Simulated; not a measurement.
# Ta5N6: field gradients as cell or settings change, part 3 of 4

More tests of how the quadrupolar parameters of Ta5N6 respond to changes of cell, atoms or settings. The cell is a structure deposited in the COD. Its positions were relaxed in an earlier run. Planned: z stretched by -3 %, ions relaxed; z stretched by -2 %, ions relaxed; z stretched by -1 %, ions relaxed; z stretched by +1 %, ions relaxed.

DFT, PBE, plane-wave PAW, default files, scalar-relativistic, frozen cores.

### 4 Z stretched by -1 %, ions relaxed

File input.yaml:

```yaml
crystal:
  lattice:
    - [5.176, 0.0, 0.0]
    - [-2.588, 4.48254749, 0.0]
    - [0.0, 0.0, 10.24947]
  atoms:
    - { symbol: Ta, position: [0.3333333333, 0.6666666667, 0.0] }
    - { symbol: Ta, position: [0.6666666667, 0.3333333333, 0.5] }
    - { symbol: Ta, position: [0.6666666667, 0.3333333333, 0.0] }
    - { symbol: Ta, position: [0.3333333333, 0.6666666667, 0.5] }
    - { symbol: Ta, position: [0.3247862999, 0.0, 0.25] }
    - { symbol: Ta, position: [0.3247862999, 0.3247862999, 0.75] }
    - { symbol: Ta, position: [0.0, 0.3247862999, 0.25] }
    - { symbol: Ta, position: [0.6752137001, 0.0, 0.75] }
    - { symbol: Ta, position: [0.6752137001, 0.6752137001, 0.25] }
    - { symbol: Ta, position: [0.0, 0.6752137001, 0.75] }
    - { symbol: "N", position: [0.3376592092, 0.0, 0.6215248711] }
    - { symbol: "N", position: [0.3376592092, 0.3376592092, 0.1215248711] }
    - { symbol: "N", position: [0.0, 0.3376592092, 0.6215248711] }
    - { symbol: "N", position: [0.6623407908, 0.0, 0.1215248711] }
    - { symbol: "N", position: [0.6623407908, 0.6623407908, 0.6215248711] }
    - { symbol: "N", position: [0.0, 0.6623407908, 0.1215248711] }
    - { symbol: "N", position: [0.0, 0.6623407908, 0.3784751289] }
    - { symbol: "N", position: [0.6623407908, 0.6623407908, 0.8784751289] }
    - { symbol: "N", position: [0.6623407908, 0.0, 0.3784751289] }
    - { symbol: "N", position: [0.0, 0.3376592092, 0.8784751289] }
    - { symbol: "N", position: [0.3376592092, 0.3376592092, 0.3784751289] }
    - { symbol: "N", position: [0.3376592092, 0.0, 0.8784751289] }
kpoints:
  mp_grid: { grid: [8, 8, 4] }
scf:
  occupations: { method: fermi_dirac, width: 0.05 }
hamiltonian:
  xc: pbe
  pseudopotentials: { kind: paw, frozen_core: stored }
output:
  forces: true
  stress: true
  populations: true
  efg: { quadrupole_moments_barn: { Ta: 3.17, "N": 0.02044 } }
  write_density: true
  write_potential: true
  elf: true
  volumetric_format: npy
relax:
  f_tol: 0.02
  max_steps: 60
```

The run is started by

```
> dft run input.yaml --threads 4 --pin off --max-ram 8192MiB --backend cpu --events-out ev --progress --plain --runs-dir out
```

What it wrote:

```text
Warning: output.stress: scf.convergence.dr2_threshold = 1e-7 eV (the SCF's general default) is looser than the 2.2e-9 eV advised for a printed stress (1e-10 eV for each atom of the cell: 22). What an SCF threshold leaves in a stress goes as its square root, and in the free energy as the threshold itself, and one threshold admits the most on a small cell: of the crystals measured, under no hybrid functional and no lock of the moments, on runs that ended without the residual-converged pass, on stresses that held no estimate of that error, the worst erred by over 100 MPa in a component at 1e-7 eV an atom and by under 5 at 1e-10. Every solve of this run answers to scf.convergence.dr2_threshold, and the tensor of one is reported: a single SCF on the reported geometry and on this run's grids (its basis.xc_grid and basis.ecutrho_ratio typed), with scf.convergence.dr2_threshold at 2.2e-9 eV or tighter, prints it and tightens no other solve. Else set scf.convergence.dr2_threshold to 2.2e-9 eV or tighter. The threshold is an SCF's pass mark: one that does not reach it within its budget of iterations ends unconverged, or closes short of it on a stop that the run arms, and scf.convergence.dr2_threshold's page says what that costs each kind of run
Warning: RAYON_NUM_THREADS=4 ignored (pool sized by the plan → 4); use --threads N
Ta: output.efg is read without spin–orbit coupling, which moves field gradients at and beside such atoms by some per cent and up to a factor of two; PAW files take it under magnetization.noncollinear and magnetization.spin_orbit
Engine: dft, x86_64-unknown-linux-gnu
Pseudopotentials: kind: paw
Pseudopotential: Ta, paw, valence charge 13, recommended cutoff 420 eV (normal), Ta.paw
Pseudopotential: N, paw, valence charge 5, recommended cutoff 420 eV (normal), N.paw
Functional definition: PBE
  parameter kappa = 0.804
  parameter beta = 0.06672455060314922
  exchange = pbe_x(kappa = kappa, mu = beta*pi^2/3)
  correlation = pbe_c(beta = beta)
Crystal: 22 atoms, lattice volume = 237.805 Å³
Basis set: ecut = 420 eV, 4673 PW (Γ), exchange–correlation on 72×72×144 points (8 copies of the dense FFT grid, shifted against one another)
Bands: 117, of which v1, the nominal top of the filled ones, is band 95 counted from 1 (94 counted from 0)
Symmetry: 24 space group operations
Space group: P63/mcm (ITA 193), of the structure as read, at distance tolerance 6.2e-5 Å
k-points: 30 of 256
Non-local potential: Ta, projectors of the file, l = 0: 3, l = 1: 2, l = 2: 2, l = 3: 1
Non-local potential: N, projectors of the file, l = 0: 2, l = 1: 2, l = 2: 1
PAW form: soft (Blöchl's): semilocal exchange-correlation on the pseudo side does not see the compensation charge
PAW one-centre angular grid: Ta, 590 points (default); XC on 64 Gauss nodes
PAW one-centre angular grid: N, 110 points (default); XC on 64 Gauss nodes
Initial density: superposition of atomic densities (neutral atoms: chi_scale 0, normalization atom), corrected by the library's trained network
Initial wavefunctions: pseudopotential atomic-orbital guess
Functional: x = pbe(κ = 0.804, μ = 0.2195149727645171), c = pbe(β = 0.06672455060314922)
SCF iter   1: F=—  HF=-103955.152191 eV  |F-HF|=—  |Δ(HF+E_count)|=         —  Δρ=1.19e-2  dr2=8.58e-1  ethr=1.77e-3  ⟨swp⟩=7.0  Hψ=13850  notcnv=0  defer=85
preconditioner: auto → LDOS  [metal: Δε(μ)=0.010 eV  Ē_g=9.940 eV  σ=0.050 eV  W_gap=0.05  n_scr=68 (ndim 8)  ℏωp=25.3 eV  f_vac=0.016  D(μ)=7.41/eV (n_scr^D=48)  β→1.0]
SCF iter   2: F=—  HF=-103955.054302 eV  |F-HF|=—  |Δ(HF+E_count)|=   9.79e-2  Δρ=7.69e-3  dr2=2.02e-1  ethr=4.52e-4  ⟨swp⟩=3.1  Hψ=5901  notcnv=0  defer=296
SCF iter   3: F=—  HF=-103955.012864 eV  |F-HF|=—  |Δ(HF+E_count)|=   4.14e-2  Δρ=2.30e-3  dr2=2.12e-2  ethr=1.06e-4  ⟨swp⟩=2.6  Hψ=5304  notcnv=0  defer=296
SCF iter   4: F=—  HF=-103955.009642 eV  |F-HF|=—  |Δ(HF+E_count)|=   3.22e-3  Δρ=5.16e-4  dr2=1.24e-3  ethr=1.12e-5  ⟨swp⟩=2.0  Hψ=4498  notcnv=0  defer=296
SCF iter   5: F=—  HF=-103955.009378 eV  |F-HF|=—  |Δ(HF+E_count)|=   2.63e-4  Δρ=1.19e-4  dr2=4.45e-5  ethr=6.55e-7  ⟨swp⟩=2.0  Hψ=4852  notcnv=0  defer=296
SCF iter   6: F=-103955.009373 eV  HF=-103955.009374 eV  |F-HF|=1.72e-6  |Δ(HF+E_count)|=   4.27e-6  Δρ=3.48e-5  dr2=3.38e-6  ethr=5.26e-9  ⟨swp⟩=12.0  Hψ=33184  notcnv=0
SCF 1 converged in 6 iterations: F = -103955.009373 eV  dr2 = 3.38e-6
relax step   1: F+E_penalty+E_count = -103955.00937251 eV  Δ(F+E_penalty+E_count) = +0.000e0 eV  max|allowed force component| = 7.847e-2 eV/Å  Δτ_max = 0.0000 Å  (6 SCF iters, dr2 threshold 1.00e-5 eV, accepted)
[... 10 lines left out ...]
relax step   2: F+E_penalty+E_count = -103955.01219133 eV  Δ(F+E_penalty+E_count) = -2.819e-3 eV  max|allowed force component| = 6.447e-2 eV/Å  Δτ_max = 0.0071 Å  (5 SCF iters, accepted)
[... 7 lines left out ...]
relax step   3: F+E_penalty+E_count = -103955.01267335 eV  Δ(F+E_penalty+E_count) = -4.820e-4 eV  max|allowed force component| = 1.648e-2 eV/Å  Δτ_max = 0.0027 Å  (5 SCF iters, accepted)
NSCF: frozen V_eff on 30 k-points
the band table was solved once a step of the walk had ended and its energy, with any forces and stress, was formed, with the checks that follow a solve (16962 applications of the Hamiltonian). They found nothing against the state; the energy, forces and stress were not computed again (output.eigenvalues in the input reference)
SCF converged after 5 iterations
Free energy (F): -103955.012673 eV
Harris-Foulkes:  -103955.012673 eV  (|F-HF|=2.33e-8)
Internal energy: -103954.950656 eV  (E = F + TS)
E sigma→0 (E₀):  -103954.981664 eV
Entropy (-TS):   -0.062018 eV (-2.819 meV/atom)
Fermi energy:    19.352246 eV
--- Per-component energies (eV) ---
  E_band       = -713.716777
  E_kinetic    = 5269.943735
  E_local      = -7623.042368  (includes V_loc(G=0)·N_el)
  E_nonlocal   = 693.775470
  E_hartree    = 2647.356844
  E_xc         = -2923.221164
  E_vxc        = -2980.967187  (∫ρ·V_xc dr)
  E_paw        = -85499.591313  (= ΣΔE_a)
  E_vpaw       = -1368.142888  (= ΣTr[D̂ρ^β])
  E_aug_tail   = 0.002880  (compensation charges beyond the density's cutoff)
  E_ewald      = -16520.174741
  E_smearing   = -0.062018  (= −TS)
  E_closure    = 0.000000  (closes the sum)
  Σ components = -103955.012673   (vs F -103955.012673, Δ=0.00e0)
--- Forces (eV/Å), atoms counted from 1 ---
  atom   1  Ta    -0.00000000    -0.00000000    -0.00000000
  atom   2  Ta    -0.00000000     0.00000000     0.00000000
  atom   3  Ta    -0.00000000     0.00000000    -0.00000000
  atom   4  Ta    -0.00000000    -0.00000000     0.00000000
  atom   5  Ta     0.01647545    -0.00000000     0.00000000
  atom   6  Ta     0.00823773     0.01426816     0.00000000
  atom   7  Ta    -0.00823773     0.01426816     0.00000000
  atom   8  Ta    -0.01647545    -0.00000000     0.00000000
  atom   9  Ta    -0.00823773    -0.01426816     0.00000000
  atom  10  Ta     0.00823773    -0.01426816     0.00000000
  atom  11  N      0.00275774    -0.00000000     0.00153074
  atom  12  N      0.00137887     0.00238827     0.00153074
  atom  13  N     -0.00137887     0.00238827     0.00153074
  atom  14  N     -0.00275774    -0.00000000     0.00153074
  atom  15  N     -0.00137887    -0.00238827     0.00153074
  atom  16  N      0.00137887    -0.00238827     0.00153074
  atom  17  N      0.00137887    -0.00238827    -0.00153074
  atom  18  N     -0.00137887    -0.00238827    -0.00153074
  atom  19  N     -0.00275774     0.00000000    -0.00153074
  atom  20  N     -0.00137887     0.00238827    -0.00153074
  atom  21  N      0.00137887     0.00238827    -0.00153074
  atom  22  N      0.00275774     0.00000000    -0.00153074
  max |Σ_I F_I| component: 4.87e-17 eV/Å
--- Stress (GPa, compression-positive) ---
        8.992307       0.000000       0.000000
       -0.000000       8.992307       0.000000
        0.000000       0.000000      13.296296
  P = ⅓ Tr σ = 10.4270 GPa (104.270 kbar)
--- PAW observables at the nuclei: V_zz in 10²¹ V/m², potentials from the cell's mean, atoms counted from 1 ---
  atom   1  Ta V_zz =    -0.222673   η = 0.0000   by run symmetry: allowed   C_q = -17.0679 MHz
            electrostatic potential = -14498.606582 V   contact ρ = none
  atom   2  Ta V_zz =    -0.222673   η = 0.0000   by run symmetry: allowed   C_q = -17.0679 MHz
            electrostatic potential = -14498.606582 V   contact ρ = none
  atom   3  Ta V_zz =    -0.222673   η = 0.0000   by run symmetry: allowed   C_q = -17.0679 MHz
            electrostatic potential = -14498.606582 V   contact ρ = none
  atom   4  Ta V_zz =    -0.222673   η = 0.0000   by run symmetry: allowed   C_q = -17.0679 MHz
            electrostatic potential = -14498.606582 V   contact ρ = none
  atom   5  Ta V_zz =    -7.213873   η = 0.0772   by run symmetry: allowed   C_q = -552.9453 MHz
            electrostatic potential = -14499.238124 V   contact ρ = none
  atom   6  Ta V_zz =    -7.213873   η = 0.0772   by run symmetry: allowed   C_q = -552.9453 MHz
            electrostatic potential = -14499.238124 V   contact ρ = none
  atom   7  Ta V_zz =    -7.213873   η = 0.0772   by run symmetry: allowed   C_q = -552.9453 MHz
            electrostatic potential = -14499.238124 V   contact ρ = none
  atom   8  Ta V_zz =    -7.213873   η = 0.0772   by run symmetry: allowed   C_q = -552.9453 MHz
            electrostatic potential = -14499.238124 V   contact ρ = none
  atom   9  Ta V_zz =    -7.213873   η = 0.0772   by run symmetry: allowed   C_q = -552.9453 MHz
            electrostatic potential = -14499.238124 V   contact ρ = none
  atom  10  Ta V_zz =    -7.213873   η = 0.0772   by run symmetry: allowed   C_q = -552.9453 MHz
            electrostatic potential = -14499.238124 V   contact ρ = none
  atom  11  N  V_zz =    -0.854687   η = 0.8595   by run symmetry: allowed   C_q = -0.4224 MHz
            electrostatic potential = -528.096945 V   contact ρ = none
  atom  12  N  V_zz =    -0.854687   η = 0.8595   by run symmetry: allowed   C_q = -0.4224 MHz
            electrostatic potential = -528.096945 V   contact ρ = none
  atom  13  N  V_zz =    -0.854687   η = 0.8595   by run symmetry: allowed   C_q = -0.4224 MHz
            electrostatic potential = -528.096945 V   contact ρ = none
  atom  14  N  V_zz =    -0.854687   η = 0.8595   by run symmetry: allowed   C_q = -0.4224 MHz
            electrostatic potential = -528.096945 V   contact ρ = none
  atom  15  N  V_zz =    -0.854687   η = 0.8595   by run symmetry: allowed   C_q = -0.4224 MHz
            electrostatic potential = -528.096945 V   contact ρ = none
  atom  16  N  V_zz =    -0.854687   η = 0.8595   by run symmetry: allowed   C_q = -0.4224 MHz
            electrostatic potential = -528.096945 V   contact ρ = none
  atom  17  N  V_zz =    -0.854687   η = 0.8595   by run symmetry: allowed   C_q = -0.4224 MHz
            electrostatic potential = -528.096945 V   contact ρ = none
  atom  18  N  V_zz =    -0.854687   η = 0.8595   by run symmetry: allowed   C_q = -0.4224 MHz
            electrostatic potential = -528.096945 V   contact ρ = none
  atom  19  N  V_zz =    -0.854687   η = 0.8595   by run symmetry: allowed   C_q = -0.4224 MHz
            electrostatic potential = -528.096945 V   contact ρ = none
  atom  20  N  V_zz =    -0.854687   η = 0.8595   by run symmetry: allowed   C_q = -0.4224 MHz
            electrostatic potential = -528.096945 V   contact ρ = none
  atom  21  N  V_zz =    -0.854687   η = 0.8595   by run symmetry: allowed   C_q = -0.4224 MHz
            electrostatic potential = -528.096945 V   contact ρ = none
  atom  22  N  V_zz =    -0.854687   η = 0.8595   by run symmetry: allowed   C_q = -0.4224 MHz
            electrostatic potential = -528.096945 V   contact ρ = none
--- Band table (eV; the first three rows and the last of 30) ---
  k-point 0: bands = ["-50.2691", "-50.2683", "-50.2210", "-50.2210", "-49.6045", "-49.6035", "-49.5320", "-49.5320", "-49.5320", "-49.5320", "-17.1971", "-17.1028", "-17.1028", "-17.0968", "-17.0968", "-17.0545", "-16.9579", "-16.8702", "-16.6763", "-16.6763", "-16.6730", "-16.6730", "-16.4584", "-16.4584", "-16.4571", "-16.4571", "-16.4083", "-16.3905", "-16.3573", "-16.3450", "-16.2479", "-16.2092", "-16.1629", "-16.1629", "-16.1520", "-16.1520", "-15.7743", "-15.7743", "-15.7736", "-15.7736", "1.0490", "2.2395", "2.5821", "3.0667", "3.0667", "3.2836", "3.2836", "3.5663", "3.5663", "3.7455", "3.7455", "4.2610", "9.6787", "10.4398", "11.2590", "11.2590", "11.5659", "11.7552", "12.0504", "12.0504", "12.0863", "12.1702", "12.3768", "12.4343", "12.4343", "12.5055", "12.5055", "12.8740", "12.8803", "12.8803", "13.1142", "13.1142", "13.3013", "13.7402", "13.7402", "13.7678", "13.7678", "13.7931", "14.3525", "14.3525", "14.4528", "14.4853", "14.4853", "15.5392", "15.5392", "15.7718", "15.7718", "16.7802", "17.4538", "18.3205", "18.5216", "18.5964", "18.5964", "18.6757", "18.7710", "19.5118", "20.1520", "20.1520", "20.2421", "20.2421", "20.3660", "20.5407", "21.0253", "21.2431", "21.2431", "21.2557", "21.2557", "21.3574", "21.3574", "21.4635", "21.4635", "21.6001", "21.6001", "21.9847", "21.9847", "21.9985", "22.4595"]
[... 3 lines left out ...]
--- Relaxed structure (3 steps of the walk, 3 accepted, 0 SCFs on fresh bases) ---
  F+E_penalty+E_count = -103955.01267335 eV   max|allowed force component| = 1.648e-2 eV/Å
  atoms:
    - { symbol: Ta, position: [0.33333333333333337, 0.6666666666666667, 7.212360775409747e-21] }
    - { symbol: Ta, position: [0.6666666666666667, 0.33333333333333337, 0.5] }
    - { symbol: Ta, position: [0.6666666666666667, 0.33333333333333337, 7.212360775409747e-21] }
    - { symbol: Ta, position: [0.33333333333333337, 0.6666666666666667, 0.5] }
    - { symbol: Ta, position: [0.3247495118004534, 4.397670480115659e-20, 0.25] }
    - { symbol: Ta, position: [0.3247495118004534, 0.32474951180045347, 0.75] }
    - { symbol: Ta, position: [2.7755575615628914e-17, 0.32474951180045347, 0.25] }
    - { symbol: Ta, position: [0.6752504881995467, 4.397670480115659e-20, 0.75] }
    - { symbol: Ta, position: [0.6752504881995467, 0.6752504881995468, 0.25] }
    - { symbol: Ta, position: [5.551115123125783e-17, 0.6752504881995468, 0.75] }
    - { symbol: N, position: [0.3368082929299221, 4.397670480115659e-20, 0.6211236437902824] }
    - { symbol: N, position: [0.3368082929299221, 0.33680829292992215, 0.12112364379028236] }
    - { symbol: N, position: [2.7755575615628914e-17, 0.33680829292992215, 0.6211236437902824] }
    - { symbol: N, position: [0.6631917070700779, 4.397670480115659e-20, 0.12112364379028236] }
    - { symbol: N, position: [0.6631917070700779, 0.6631917070700779, 0.6211236437902824] }
    - { symbol: N, position: [0.0, 0.6631917070700779, 0.12112364379028236] }
    - { symbol: N, position: [0.0, 0.6631917070700779, 0.3788763562097177] }
    - { symbol: N, position: [0.6631917070700779, 0.6631917070700779, 0.8788763562097178] }
    - { symbol: N, position: [0.6631917070700779, 4.397670480115659e-20, 0.3788763562097177] }
    - { symbol: N, position: [2.7755575615628914e-17, 0.33680829292992215, 0.8788763562097178] }
    - { symbol: N, position: [0.3368082929299221, 0.33680829292992215, 0.3788763562097177] }
    - { symbol: N, position: [0.3368082929299221, 4.397670480115659e-20, 0.8788763562097178] }
--- Löwdin populations: 22 sites ---
  site symbol       q [e]
     0     Ta     11.9593
     1     Ta     11.9593
     2     Ta     11.9593
     3     Ta     11.9593
     4     Ta     12.1831
     5     Ta     12.1831
     6     Ta     12.1831
     7     Ta     12.1831
     8     Ta     12.1831
     9     Ta     12.1831
    10      N      5.6854
    11      N      5.6854
    12      N      5.6854
    13      N      5.6854
    14      N      5.6854
    15      N      5.6854
    16      N      5.6854
    17      N      5.6854
    18      N      5.6854
    19      N      5.6854
    20      N      5.6854
    21      N      5.6854
  spilling = 0.004418 (of n_electrons = 190.000000)
```

Wall time 11 s (4 threads of AMD EPYC 9R45 (Zen 5), shared host); peak memory 1.4 GiB.

Relaxation path:

```
step  energy change (eV)  largest force component (eV/Å)
   1              0.0000                           0.078
   2             -0.0028                           0.064
   3             -0.0033                           0.016
```

Atom 22 and its like (N) moved farthest, 0.006 Å; the mean move was 0.003 Å.

State: no gap over 0.1 eV on the mesh, largest force 0.016 eV/Å, pressure 10.4 GPa.

What changed since step 2 (V_zz in 10²¹ V/m²):

```
site          atoms  V_zz, step 2  V_zz, step 4  η, step 2  η, step 4
 Ta1     1, 2, 3, …          1.74         -0.22       0.00       0.00
 Ta5     5, 6, 7, …         -5.50         -7.21       0.13       0.08
   N  11, 12, 13, …         -1.09         -0.85       0.70       0.86
```

The sizes of the gradients above 0.15 moved by 31 % in the median, 87 % at the site that moves most (small gradients counted from 0.15; Ta1, 1.74 to -0.22), with a change of sign at Ta1. With rigid cores the core electrons don't respond to the crystal's field.

Density in a lattice plane of the grid's cell (edges 5.18 and 10.25 Å, at 0.325 of the third edge), which holds Ta and N.

Values in e/Å³, 12 rows by 6 columns:
```
2.90 0.44 0.14 0.31 1.28 0.73
2.39 0.62 1.33 0.27 0.19 0.53
0.28 1.61 3.50 1.04 0.25 0.27
2.39 0.62 1.33 0.27 0.19 0.53
2.90 0.44 0.14 0.31 1.28 0.73
0.21 0.14 0.22 1.33 3.49 1.18
0.14 0.50 2.85 0.65 1.28 0.30
1.38 0.65 2.34 0.47 0.19 0.29
3.29 1.35 0.28 0.27 0.25 1.38
1.38 0.65 2.34 0.47 0.19 0.29
0.14 0.50 2.85 0.65 1.28 0.30
0.21 0.14 0.22 1.33 3.49 1.18
```
Columns run along the first of these edges and rows up along the second, over one cell in 6 and 12 even steps from the bottom left corner. Atoms in the plane (fractional): Ta at (0.67, 0.50), Ta at (0.67, 0.00), Ta at (0.32, 0.75), Ta at (1.00, 0.25), N at (0.34, 0.12), N at (1.00, 0.62), N at (1.00, 0.88), N at (0.34, 0.38).

ELF in the same plane.

Ten even steps from '0' (0.02) to '9' (0.82):
```
994111288738
398212112178
596231122378
853887134346
116608547521
853887134346
596231122378
398212112178
994111288738
421232570742
115997288821
138848612112
327959722211
872676334227
075111257467
872676334227
327959722211
138848612112
115997288821
421232570742
```
Columns run along the first of these edges and rows up along the second, over one cell in 12 and 20 even steps from the bottom left corner. Atoms in the plane (fractional): Ta at (0.67, 0.50), Ta at (0.67, 0.00), Ta at (0.32, 0.75), Ta at (1.00, 0.25), N at (0.34, 0.12), N at (1.00, 0.62), N at (1.00, 0.88), N at (0.34, 0.38).

Both are smooth fields of the valence electrons: close to the nuclei they are not physical.

The highest ELF values outside the cores: 0.84 beside N, off the lines to its neighbours, 0.7 Å from N; 0.83 in the shell around N, 0.6 Å from N; 0.83 on the N–Ta line, 0.7 Å from N.

(Continued in part 4 of 4.)
